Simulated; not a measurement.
# C3H11BN2: a spread of methods and bases, part 2 of 2

Gaussian basis; the settings change from run to run. Earlier steps stand in the parts before.

**7. B2GP-PLYP/cc-pVDZ**

Options: the search for lower states set to light.

in.yaml reads:

```yaml
crystal:
  periodic: [false, false, false]
  atoms:
    - {symbol: C, position_ang: [-0.456760, -1.676033, -0.010222]}
    - {symbol: C, position_ang: [0.308361, -0.432477, 0.451529]}
    - {symbol: C, position_ang: [1.734627, -0.462254, -0.084825]}
    - {symbol: B, position_ang: [-0.503559, 0.884852, 0.071845]}
    - {symbol: N, position_ang: [-0.099321, 1.691243, -1.016451]}
    - {symbol: N, position_ang: [-1.656770, 1.218448, 0.823293]}
    - {symbol: H, position_ang: [0.058611, -2.595142, 0.287955]}
    - {symbol: H, position_ang: [-0.550496, -1.691925, -1.100767]}
    - {symbol: H, position_ang: [-1.468003, -1.710573, 0.402495]}
    - {symbol: H, position_ang: [0.365442, -0.471223, 1.548544]}
    - {symbol: H, position_ang: [2.313995, 0.405226, 0.242149]}
    - {symbol: H, position_ang: [2.266362, -1.360468, 0.244562]}
    - {symbol: H, position_ang: [1.746014, -0.477712, -1.180642]}
    - {symbol: H, position_ang: [0.722236, 1.489358, -1.554962]}
    - {symbol: H, position_ang: [-0.585597, 2.515897, -1.319933]}
    - {symbol: H, position_ang: [-2.252613, 2.003406, 0.630191]}
    - {symbol: H, position_ang: [-1.961630, 0.668876, 1.605138]}
basis:
  gaussian: {orbitals: cc-pVDZ}
hamiltonian: {xc: {name: B2GP-PLYP}}
scf: {lower_state_search: light}
output: {forces: true}
```

Started as:

```console
> dft run in.yaml --threads 4 --pin off --events-out ev --progress --plain --max-ram 11315MiB
```

What it wrote (excerpt; [...] marks lines left out):

```text
Functional definition: B2GP-PLYP
  name "B2GP-PLYP"
  cite "Karton, Tarnopolsky, Lamère, Schatz & Martin, J. Phys. Chem. A 112, 12868 (2008) doi:10.1021/jp801805p"
  cite "Becke, Phys. Rev. A 38, 3098 (1988) doi:10.1103/PhysRevA.38.3098"
  cite "Lee, Yang & Parr, Phys. Rev. B 37, 785 (1988) doi:10.1103/PhysRevB.37.785"
[...]
1269 factors; integrals over basis functions are off by at most 1.3e-3 eV
[...]
mean field -6930.37709357 eV, -254.6866606103 hartree, gradient 1.5e-6 eV, S^2 0.000000; 0 other end points of the search recorded, 0 dependent functions left out
6 core orbitals not correlated: weight in the atoms' cores, before any rotation towards them, 1.000 or more for the frozen orbitals, at most 0.000 for the correlated occupied ones
reference -6930.37722200 eV, -254.6866653302 hartree; 18, 18 occupied and 115, 115 virtual orbitals, 1269 factors
[...]
Atom 7 at    -0.550496    -1.691925    -1.100767 Å, force    -0.023343    -0.001921    -0.255846 eV/Å
Atom 8 at    -1.468003    -1.710573     0.402495 Å, force    -0.232038     0.002083     0.095850 eV/Å
Atom 9 at     0.365442    -0.471223     1.548544 Å, force     0.011085    -0.008233     0.233115 eV/Å
Atom 10 at     2.313995     0.405226     0.242149 Å, force     0.132339     0.199406     0.068991 eV/Å
Atom 11 at     2.266362    -1.360468     0.244562 Å, force     0.132671    -0.201915     0.071848 eV/Å
Atom 12 at     1.746014    -0.477712    -1.180642 Å, force    -0.000674     0.007099    -0.247144 eV/Å
Atom 13 at     0.722236     1.489358    -1.554962 Å, force     0.178698    -0.035112    -0.133240 eV/Å
Atom 14 at    -0.585597     2.515897    -1.319933 Å, force    -0.118399     0.196415    -0.065816 eV/Å
Atom 15 at    -2.252613     2.003406     0.630191 Å, force    -0.140168     0.188775    -0.050168 eV/Å
Atom 16 at    -1.961630     0.668876     1.605138 Å, force    -0.075343    -0.131218     0.190225 eV/Å
Dipole moment:    -0.163094     0.248741    -0.045360 e Å
```

It took 6.5 s on 4 threads of Arm Neoverse V2, shared host.

Largest force 0.257 eV/Å, dipole 1.45 D.

**8. wB97/ANO-RCC-VTZP**

Set apart from the defaults: charge -1, multiplicity 2, atoms shaken by 0.08 Å, a grid of angular degree 11.

in.yaml reads:

```yaml
crystal:
  periodic: [false, false, false]
  atoms:
    - {symbol: C, position_ang: [-0.455331, -1.872685, -0.031759]}
    - {symbol: C, position_ang: [0.486224, -0.537526, 0.449834]}
    - {symbol: C, position_ang: [1.873420, -0.459682, -0.017307]}
    - {symbol: B, position_ang: [-0.447127, 0.883492, -0.008585]}
    - {symbol: N, position_ang: [-0.057848, 1.651859, -0.966362]}
    - {symbol: N, position_ang: [-1.702911, 1.223357, 0.818089]}
    - {symbol: H, position_ang: [0.060498, -2.612290, 0.334815]}
    - {symbol: H, position_ang: [-0.615774, -1.640887, -1.231934]}
    - {symbol: H, position_ang: [-1.588101, -1.700710, 0.370804]}
    - {symbol: H, position_ang: [0.373794, -0.364567, 1.666311]}
    - {symbol: H, position_ang: [2.284740, 0.358141, 0.180328]}
    - {symbol: H, position_ang: [2.435518, -1.307577, 0.190504]}
    - {symbol: H, position_ang: [1.833600, -0.525511, -1.193581]}
    - {symbol: H, position_ang: [0.644715, 1.493891, -1.471933]}
    - {symbol: H, position_ang: [-0.544662, 2.600716, -1.423900]}
    - {symbol: H, position_ang: [-2.164785, 2.048598, 0.749228]}
    - {symbol: H, position_ang: [-1.973148, 0.697196, 1.687018]}
basis:
  gaussian: {orbitals: ANO-RCC-VTZP, final_grid: {core_spheres: 5, valence_spheres: 4, degree: 11}}
total_charge: -1
magnetization: {spin_polarized: true, initial_magnetization: 1}
hamiltonian: {xc: {name: wB97}}
output: {forces: true}
```

Launched as before.

What it wrote (excerpt; [...] marks lines left out):

```text
Functional definition: wB97
  name "wB97"
  cite "Chai & Head-Gordon, J. Chem. Phys. 128, 084106 (2008) doi:10.1063/1.2834918"
  cite "Becke, J. Chem. Phys. 107, 8554 (1997) doi:10.1063/1.475007"
[...]
  # The coefficients of nought are those of the uniform gas.
[...]
      + integral(e_c_pw_opposite_spin*poly(b97_u_opposite, 1, cos1, cos2, cos3, cos4))
2024 factors; their error is unknown
845 factors; integrals over basis functions are off by at most 2.0e-5 eV
[...]
mean field -6948.93402716 eV, -255.3686153414 hartree, gradient 7.7e-6 eV, S^2 0.750912; 6 other end points of the search recorded, 0 dependent functions left out
[...]
reference -6948.93402305 eV, -255.3686151906 hartree; 25, 24 occupied and 309, 310 virtual orbitals, 2024 factors
Total energy: -6948.93402305 eV, -255.3686151906 hartree
Relativity: scalar
[...]
Atom 7 at    -0.615774    -1.640887    -1.231934 Å, force     0.920112    -1.473621     3.004137 eV/Å
Atom 8 at    -1.588101    -1.700710     0.370804 Å, force     3.040362    -0.700741    -0.564608 eV/Å
Atom 9 at     0.373794    -0.364567     1.666311 Å, force     0.588840    -1.089735    -2.793696 eV/Å
Atom 10 at     2.284740     0.358141     0.180328 Å, force     3.761054     7.004374     2.012329 eV/Å
Atom 11 at     2.435518    -1.307577     0.190504 Å, force     1.459159    -1.560879     0.940572 eV/Å
Atom 12 at     1.833600    -0.525511    -1.193581 Å, force     0.077922     0.393739     1.858657 eV/Å
Atom 13 at     0.644715     1.493891    -1.471933 Å, force     7.303254    -1.769083    -5.129101 eV/Å
Atom 14 at    -0.544662     2.600716    -1.423900 Å, force     1.204141    -2.984570     1.820416 eV/Å
Atom 15 at    -2.164785     2.048598     0.749228 Å, force    -1.428555     2.891208    -0.514782 eV/Å
Atom 16 at    -1.973148     0.697196     1.687018 Å, force     0.696245     0.881669    -1.639395 eV/Å
Dipole moment:     0.695172    -2.240917     1.206522 e Å
```

Run time: 43 s. Hardware: 4 threads of Arm Neoverse V2, shared host; peak memory 2.7 GiB.

Largest force 10.291 eV/Å, ⟨S²⟩ 0.751.

**9. CAM-B3LYP/def2-mTZVPP**

This run has charge +1, multiplicity 2, coordinates scaled by 1.25, density fitting with cc-pVTZ-jkfit, high accuracy.

in.yaml reads:

```yaml
crystal:
  periodic: [false, false, false]
  atoms:
    - {symbol: C, position_ang: [-0.570950, -2.095041, -0.012777]}
    - {symbol: C, position_ang: [0.385451, -0.540596, 0.564411]}
    - {symbol: C, position_ang: [2.168284, -0.577817, -0.106031]}
    - {symbol: B, position_ang: [-0.629449, 1.106065, 0.089806]}
    - {symbol: N, position_ang: [-0.124152, 2.114053, -1.270563]}
    - {symbol: N, position_ang: [-2.070962, 1.523060, 1.029117]}
    - {symbol: H, position_ang: [0.073264, -3.243928, 0.359943]}
    - {symbol: H, position_ang: [-0.688120, -2.114906, -1.375959]}
    - {symbol: H, position_ang: [-1.835004, -2.138216, 0.503119]}
    - {symbol: H, position_ang: [0.456802, -0.589029, 1.935680]}
    - {symbol: H, position_ang: [2.892494, 0.506532, 0.302686]}
    - {symbol: H, position_ang: [2.832953, -1.700585, 0.305703]}
    - {symbol: H, position_ang: [2.182518, -0.597140, -1.475802]}
    - {symbol: H, position_ang: [0.902795, 1.861697, -1.943702]}
    - {symbol: H, position_ang: [-0.731996, 3.144871, -1.649916]}
    - {symbol: H, position_ang: [-2.815767, 2.504258, 0.787738]}
    - {symbol: H, position_ang: [-2.452038, 0.836095, 2.006423]}
basis:
  gaussian: {orbitals: def2-mTZVPP, fitting: {mean_field: cc-pVTZ-jkfit}}
total_charge: 1
magnetization: {spin_polarized: true, initial_magnetization: 1}
hamiltonian: {xc: {name: CAM-B3LYP}}
accuracy: high
```

Launched as before.

What it wrote (excerpt; [...] marks lines left out):

```text
Functional definition: CAM-B3LYP
  name "CAM-B3LYP"
  cite "Yanai, Tew & Handy, Chem. Phys. Lett. 393, 51 (2004) doi:10.1016/j.cplett.2004.06.011"
  cite "Iikura, Tsuneda, Yanai & Hirao, J. Chem. Phys. 115, 3540 (2001) doi:10.1063/1.1383587"
  cite "Becke, Phys. Rev. A 38, 3098 (1988) doi:10.1103/PhysRevA.38.3098"
  cite "Lee, Yang & Parr, Phys. Rev. B 37, 785 (1988) doi:10.1103/PhysRevB.37.785"
  cite "Vosko, Wilk & Nusair, Can. J. Phys. 58, 1200 (1980) doi:10.1139/p80-159"
[...]
  # Exact exchange under (alpha + beta erf(omega r))/r, Becke's under what is left of 1/r.
[...]
804 factors; integrals over basis functions are off by at most 2.7e-1 eV
804 factors; integrals over basis functions are off by at most 2.3e-6 eV
[...]
mean field -6923.81727309 eV, -254.4455916543 hartree, gradient 4.1e-8 eV, S^2 0.836747; 2 other end points of the search recorded, 0 dependent functions left out
reference -6923.81729892 eV, -254.4455926033 hartree; 24, 23 occupied and 155, 156 virtual orbitals, 804 factors
Total energy: -6923.81729892 eV, -254.4455926033 hartree
```

Wall time 11 s (4 threads of Arm Neoverse V2, shared host).

⟨S²⟩ 0.837.

**10. r2SCANh/def2-TZVP**

This run has D4 dispersion.

in.yaml reads:

```yaml
crystal:
  periodic: [false, false, false]
  atoms:
    - {symbol: C, position_ang: [-0.456760, -1.676033, -0.010222]}
    - {symbol: C, position_ang: [0.308361, -0.432477, 0.451529]}
    - {symbol: C, position_ang: [1.734627, -0.462254, -0.084825]}
    - {symbol: B, position_ang: [-0.503559, 0.884852, 0.071845]}
    - {symbol: N, position_ang: [-0.099321, 1.691243, -1.016451]}
    - {symbol: N, position_ang: [-1.656770, 1.218448, 0.823293]}
    - {symbol: H, position_ang: [0.058611, -2.595142, 0.287955]}
    - {symbol: H, position_ang: [-0.550496, -1.691925, -1.100767]}
    - {symbol: H, position_ang: [-1.468003, -1.710573, 0.402495]}
    - {symbol: H, position_ang: [0.365442, -0.471223, 1.548544]}
    - {symbol: H, position_ang: [2.313995, 0.405226, 0.242149]}
    - {symbol: H, position_ang: [2.266362, -1.360468, 0.244562]}
    - {symbol: H, position_ang: [1.746014, -0.477712, -1.180642]}
    - {symbol: H, position_ang: [0.722236, 1.489358, -1.554962]}
    - {symbol: H, position_ang: [-0.585597, 2.515897, -1.319933]}
    - {symbol: H, position_ang: [-2.252613, 2.003406, 0.630191]}
    - {symbol: H, position_ang: [-1.961630, 0.668876, 1.605138]}
basis:
  gaussian: {orbitals: def2-TZVP}
hamiltonian: {xc: {name: r2SCANh}, dispersion: d4}
```

Launched as before.

What it wrote (excerpt; [...] marks lines left out):

```text
Functional definition: r2SCANh
  name "r2SCANh"
  cite "Bursch, Neugebauer, Ehlert & Grimme, J. Chem. Phys. 156, 134105 (2022) doi:10.1063/5.0086040"
  cite "Furness, Kaplan, Ning, Perdew & Sun, J. Phys. Chem. Lett. 11, 8208 (2020) doi:10.1021/acs.jpclett.0c02405"
  cite "Furness, Kaplan, Ning, Perdew & Sun, J. Phys. Chem. Lett. 11, 9248 (2020) doi:10.1021/acs.jpclett.0c03077"
  parent r2scan
[...]
1503 factors; their error is unknown
[...]
mean field -6947.75374808 eV, -255.3252408852 hartree, gradient 3.0e-5 eV, S^2 0.000000; 0 other end points of the search recorded, 0 dependent functions left out
reference -6947.75376048 eV, -255.3252413410 hartree; 24, 24 occupied and 228, 228 virtual orbitals, 1503 factors
Total energy: -6947.84944347 eV, -255.3287576259 hartree
```

Wall time 5 s (4 threads of Arm Neoverse V2, shared host).

**11. The runs in one table**

| level | charge | multiplicity | geometry | functions | energy (eV) | time |
| --- | --- | --- | --- | --- | --- | --- |
| PBE0-DH/def2-mTZVPP | 0 | 1 | relaxed | 179 | -6943.376 | 3.5 s |
| B97M-V/STO-3G | 1 | 2 | relaxed | 41 | -6859.358 | 8.5 s |
| B3LYP5/6-31G | 0 | 1 | relaxed | 76 | -6943.236 | 1.4 s |
| wB97M-V/def2-SVP | 0 | 1 | relaxed | 139 | -6940.745 | 7.5 s |
| r2SCANh/x2c-TZVPPall | 0 | 1 | scaled | 340 | -6946.144 | 12 s |
| B2GP-PLYP/cc-pVDZ | 0 | 1 | relaxed | 139 | -6940.112 | 6.5 s |
| wB97/ANO-RCC-VTZP | -1 | 2 | shaken | 334 | -6948.934 | 43 s |
| CAM-B3LYP/def2-mTZVPP | 1 | 2 | scaled | 179 | -6923.817 | 11 s |
| r2SCANh/def2-TZVP | 0 | 1 | relaxed | 252 | -6947.849 | 5 s |

**12. What came out**

What follows sums up all 2 parts.

| quantity | value |
| --- | --- |
| runs | 9 |
| quickest | B3LYP5/6-31G, 1.4 s |
| slowest | wB97/ANO-RCC-VTZP, 43 s |
| spread of total energies, same state and geometry | 7.7 eV |
| dipole, same state and geometry | 1.41 to 1.45 D |

Run time spans a factor of 31, from B3LYP5/6-31G to wB97/ANO-RCC-VTZP. The jobs differ in tasks and options as well as level. At the PBE0-D4/def2-TZVP geometry and in the same state, the sound runs without point charges leave forces up to 0.42 eV/Å (B3LYP5/6-31G), against 4.0 eV/Å where the atoms were moved. At that geometry and state the dipole changes by 2 % between the lowest and highest value.
